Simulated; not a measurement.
# NbP2: moving one atom along a line

The task, for NbP2: map the energy as atom 3 (P) is pushed off its site.

Computed with an electronic-structure code (DFT r2SCAN, scalar-relativistic, plane waves, PAW, unless a step's input says otherwise).

2 further runs of the same task are left out: 1 that didn't finish, 1 set aside as unsound or not needed.

## (1) The starting structure

The structure is monoclinic, space group C2/m (No. 12). The conventional cell has a = 8.872 Å, b = 3.294 Å, c = 7.558 Å, α = 90.00°, β = 119.06°, γ = 90.00°. Nb (site symmetry m) is surrounded by 8 P at 2.58 to 2.63 Å. P (site symmetry m) is surrounded by 5 Nb at 2.61 to 2.63 Å. P (site symmetry m) has 1 P at 2.20 Å and 3 Nb at 2.58 Å in its first shell of neighbours.

Coordinates:

```
CELL_PARAMETERS angstrom
4.43591 -1.64713 0.00157
4.43591 1.64713 0.00157
-3.67320 0.00000 6.60591
ATOMIC_POSITIONS crystal
Nb 0.84016 0.84016 0.79926
Nb 0.15984 0.15984 0.20074
P 0.59683 0.59683 0.90123
P 0.40317 0.40317 0.09877
P 0.13323 0.13323 0.52639
P 0.86677 0.86677 0.47361
```

It goes back to an entry of the Materials Project, which need not be the stable form.

This cell was relaxed beforehand with the same method: volume 16.09 Å³/atom, gap on the mesh none (metal).

## (2) Zero of energy

The reference gives a free energy of -12168.5472 eV, pressure 0.00 GPa, largest force 0.009 eV/Å and gap on the mesh none (metal). It was computed beforehand with the settings of the runs below.

## (3) The scan: moving one atom along a line

Atom 3 (P) is moved by x along the Cartesian unit vector (0.000, 0.000, 1.000); the cell and all other atoms stay fixed. Forces below are components along that vector, summed over the moved atoms. In a periodic cell its images move with it.

## (4) At x = -0.100 Å

The input, input.yaml:

```yaml
crystal:
  lattice:
    - [4.4359107366, -1.6471326975, 0.0015703574]
    - [4.4359107366, 1.6471326975, 0.0015703574]
    - [-3.6731980643, 0.0, 6.6059090885]
  atoms:
    - { symbol: Nb, position: [0.8401605867, 0.8401605867, 0.7992551272] }
    - { symbol: Nb, position: [0.1598394133, 0.1598394133, 0.2007448728] }
    - { symbol: P, position: [0.5905667333, 0.5905667333, 0.8860911087] }
    - { symbol: P, position: [0.4031669336, 0.4031669336, 0.0987739087] }
    - { symbol: P, position: [0.1332273768, 0.1332273768, 0.5263881006] }
    - { symbol: P, position: [0.8667726232, 0.8667726232, 0.4736118994] }
basis:
  ecutwfc: 500
kpoints:
  mp_grid: { grid: [16, 16, 8] }
hamiltonian:
  xc: r2scan
scf:
  occupations: { method: gaussian, width: 0.15 }
output:
  forces: true
  stress: true
  eigenvalues: true
```

Started as:

```
dft run input.yaml --threads 1 --pin off --max-ram 2560MiB --backend cpu --events-out ev --progress --plain --runs-dir out
```

Output (excerpt; [...] marks lines left out):

```text
Warning: RAYON_NUM_THREADS=1 ignored (pool sized by the plan → 1); use --threads N
[...]
Pseudopotentials: kind: paw
Pseudopotential: Nb, paw, valence charge 13, recommended cutoff 500 eV (meta_gga), Nb.paw
Pseudopotential: P, paw, valence charge 5, recommended cutoff 500 eV (meta_gga), P.paw
Functional definition: r2SCAN
[...]
Crystal: 6 atoms, lattice volume = 96.552 Å³
Basis set: ecut = 500 eV, 2441 PW (Γ), exchange–correlation on 144×144×240 points (64 copies of the dense FFT grid, shifted against one another)
Bands: 29, of which v1, the nominal top of the filled ones, is band 23 counted from 1 (22 counted from 0)
Symmetry: 2 space group operations
Space group: Cm (ITA 8), of the structure as read, at distance tolerance 4.6e-5 Å
k-points: 554 of 2048 (time reversal used)
[...]
SCF iter   1: F=—  HF=-12168.413184 eV  |F-HF|=—  |Δ(HF+E_count)|=         —  Δρ=9.74e-3  dr2=8.14e-2  dr2_τ=6.31e-2  ethr=1.77e-3  ⟨swp⟩=6.0  Hψ=75527  notcnv=0
[...]
SCF iter   8: F=-12168.505122 eV  HF=-12168.505122 eV  |F-HF|=9.59e-10  |Δ(HF+E_count)|=   2.31e-8  Δρ=1.88e-6  dr2=6.22e-9  dr2_τ=2.14e-10  ethr=2.17e-10  ⟨swp⟩=9.2  Hψ=72773  notcnv=0
[...]
SCF converged after 8 iterations
Free energy (F): -12168.505122 eV
[...]
E sigma→0 (E₀):  -12168.503438 eV
Entropy (-TS):   -0.003370 eV (-0.562 meV/atom)
Fermi energy:    12.828230 eV
[...]
--- Forces (eV/Å), atoms counted from 1 ---
  atom   1  Nb    -0.04241543    -0.00000000    -0.23967716
  atom   2  Nb     0.15083344     0.00000000    -0.41625597
  atom   3  P     -0.18621947    -0.00000000     0.81640946
  atom   4  P      0.05004326     0.00000000    -0.00658054
  atom   5  P      0.09980789    -0.00000000    -0.08873329
  atom   6  P     -0.07205040     0.00000000    -0.06517004
[...]
--- Stress (GPa, compression-positive) ---
        0.406300      -0.000000       0.613547
       -0.000000      -0.207101      -0.000000
        0.613548      -0.000000      -1.475110
  P = ⅓ Tr σ = -0.4253 GPa (-4.253 kbar)
--- Band table (eV; the first three rows and the last of 554) ---
[...]
```

It took 3.8 min on 1 thread of Intel Xeon at 2.70GHz, shared host; peak memory 1.8 GiB.

## (5) x = 0.067 Å

input.yaml, as its differences from that of step 4:

```diff
@@ -8,3 +8,3 @@
     - { symbol: Nb, position: [0.1598394133, 0.1598394133, 0.2007448728] }
-    - { symbol: P, position: [0.5905667333, 0.5905667333, 0.8860911087] }
+    - { symbol: P, position: [0.6010127106, 0.6010127106, 0.9113211247] }
     - { symbol: P, position: [0.4031669336, 0.4031669336, 0.0987739087] }
```

Started as:

```
dft run input.yaml --threads 1 --pin off --max-ram 2560MiB --backend cpu --events-out ev --progress --plain --runs-dir out
```

Output (excerpt; [...] marks lines left out):

```text
Warning: RAYON_NUM_THREADS=1 ignored (pool sized by the plan → 1); use --threads N
[...]
[... 4 set-up lines as earlier in the session ...]
[...]
Crystal: 6 atoms, lattice volume = 96.552 Å³
Basis set: ecut = 500 eV, 2441 PW (Γ), exchange–correlation on 144×144×240 points (64 copies of the dense FFT grid, shifted against one another)
Bands: 29, of which v1, the nominal top of the filled ones, is band 23 counted from 1 (22 counted from 0)
[... 2 set-up lines as earlier in the session ...]
k-points: 554 of 2048 (time reversal used)
[...]
SCF iter   1: F=—  HF=-12168.435827 eV  |F-HF|=—  |Δ(HF+E_count)|=         —  Δρ=9.84e-3  dr2=8.37e-2  dr2_τ=6.44e-2  ethr=1.77e-3  ⟨swp⟩=6.1  Hψ=75624  notcnv=0
[...]
SCF iter   8: F=-12168.526205 eV  HF=-12168.526205 eV  |F-HF|=9.97e-10  |Δ(HF+E_count)|=   2.32e-8  Δρ=1.88e-6  dr2=6.31e-9  dr2_τ=1.82e-10  ethr=2.17e-10  ⟨swp⟩=9.2  Hψ=72625  notcnv=0
[...]
SCF converged after 8 iterations
Free energy (F): -12168.526205 eV
[...]
E sigma→0 (E₀):  -12168.524499 eV
Entropy (-TS):   -0.003413 eV (-0.569 meV/atom)
Fermi energy:    12.838315 eV
[...]
--- Forces (eV/Å), atoms counted from 1 ---
  atom   1  Nb     0.03069832    -0.00000000     0.16348132
  atom   2  Nb    -0.13469466     0.00000000     0.36360666
  atom   3  P      0.15315019    -0.00000000    -0.63948180
  atom   4  P     -0.03363679     0.00000000     0.00628328
  atom   5  P     -0.05241118    -0.00000000     0.05357336
  atom   6  P      0.03689355     0.00000000     0.05254079
[...]
--- Stress (GPa, compression-positive) ---
       -0.219893      -0.000000      -0.461800
       -0.000000       0.318486      -0.000000
       -0.461799      -0.000000       1.206480
  P = ⅓ Tr σ = 0.4350 GPa (4.350 kbar)
--- Band table (eV; the first three rows and the last of 554) ---
[...]
```

Run time: 4.3 min. Hardware: 1 thread of Intel Xeon at 2.70GHz, shared host; peak memory 1.8 GiB.

## (6) At x = -0.033 Å

input.yaml, as its differences from that of step 5:

```diff
@@ -8,3 +8,3 @@
     - { symbol: Nb, position: [0.1598394133, 0.1598394133, 0.2007448728] }
-    - { symbol: P, position: [0.6010127106, 0.6010127106, 0.9113211247] }
+    - { symbol: P, position: [0.5947463775, 0.5947463775, 0.8961861421] }
     - { symbol: P, position: [0.4031669336, 0.4031669336, 0.0987739087] }
```

Started as:

```
dft run input.yaml --threads 1 --pin off --max-ram 2560MiB --backend cpu --events-out ev --progress --plain --runs-dir out
```

Output (excerpt; [...] marks lines left out):

```text
Warning: RAYON_NUM_THREADS=1 ignored (pool sized by the plan → 1); use --threads N
[...]
[... 4 set-up lines as earlier in the session ...]
[...]
Crystal: 6 atoms, lattice volume = 96.552 Å³
Basis set: ecut = 500 eV, 2441 PW (Γ), exchange–correlation on 144×144×240 points (64 copies of the dense FFT grid, shifted against one another)
Bands: 29, of which v1, the nominal top of the filled ones, is band 23 counted from 1 (22 counted from 0)
[... 2 set-up lines as earlier in the session ...]
k-points: 554 of 2048 (time reversal used)
[...]
SCF iter   1: F=—  HF=-12168.451082 eV  |F-HF|=—  |Δ(HF+E_count)|=         —  Δρ=9.76e-3  dr2=8.18e-2  dr2_τ=6.35e-2  ethr=1.77e-3  ⟨swp⟩=6.1  Hψ=75569  notcnv=0
[...]
SCF iter   8: F=-12168.542359 eV  HF=-12168.542359 eV  |F-HF|=1.70e-9  |Δ(HF+E_count)|=   1.89e-8  Δρ=2.13e-6  dr2=8.77e-9  dr2_τ=2.60e-10  ethr=2.17e-10  ⟨swp⟩=9.2  Hψ=72391  notcnv=0
[...]
SCF converged after 8 iterations
Free energy (F): -12168.542359 eV
[...]
E sigma→0 (E₀):  -12168.540678 eV
Entropy (-TS):   -0.003363 eV (-0.561 meV/atom)
Fermi energy:    12.831177 eV
[...]
--- Forces (eV/Å), atoms counted from 1 ---
  atom   1  Nb    -0.01347292    -0.00000000    -0.07890022
  atom   2  Nb     0.05548995     0.00000000    -0.15696253
  atom   3  P     -0.06758462    -0.00000000     0.28838540
  atom   4  P      0.01689609     0.00000000    -0.00070228
  atom   5  P      0.03845731    -0.00000000    -0.03153633
  atom   6  P     -0.02978313     0.00000000    -0.02027933
[...]
--- Stress (GPa, compression-positive) ---
        0.111783      -0.000000       0.221646
       -0.000000      -0.093479      -0.000000
        0.221646      -0.000000      -0.522389
  P = ⅓ Tr σ = -0.1680 GPa (-1.680 kbar)
--- Band table (eV; the first three rows and the last of 554) ---
[...]
```

It took 4.2 min on 1 thread of Intel Xeon at 2.70GHz, shared host; peak memory 1.8 GiB.

## (7) Results of the scan

The scan, with free energies counted from the undisturbed cell:

```csv
x (Å),ΔE (meV/cell),force on the moved atoms (eV/Å),pressure (GPa)
-0.100,42.1,0.816,-0.4
-0.033,4.8,0.288,-0.2
0.000,0.0,-0.002,0.0
0.067,21.0,-0.639,0.4
```

## (8) Results

```
                                                        quantity       value
force constant along x, from the points at -0.033, 0 and 0.067 Å  9.00 eV/Å²
```

What this shows: The restoring force grows by 9.00 eV/Å per Å near the site; for the mass of P against a rigid frame that is a vibration of about 281 cm⁻¹. No sampled point lies below the undisturbed cell.
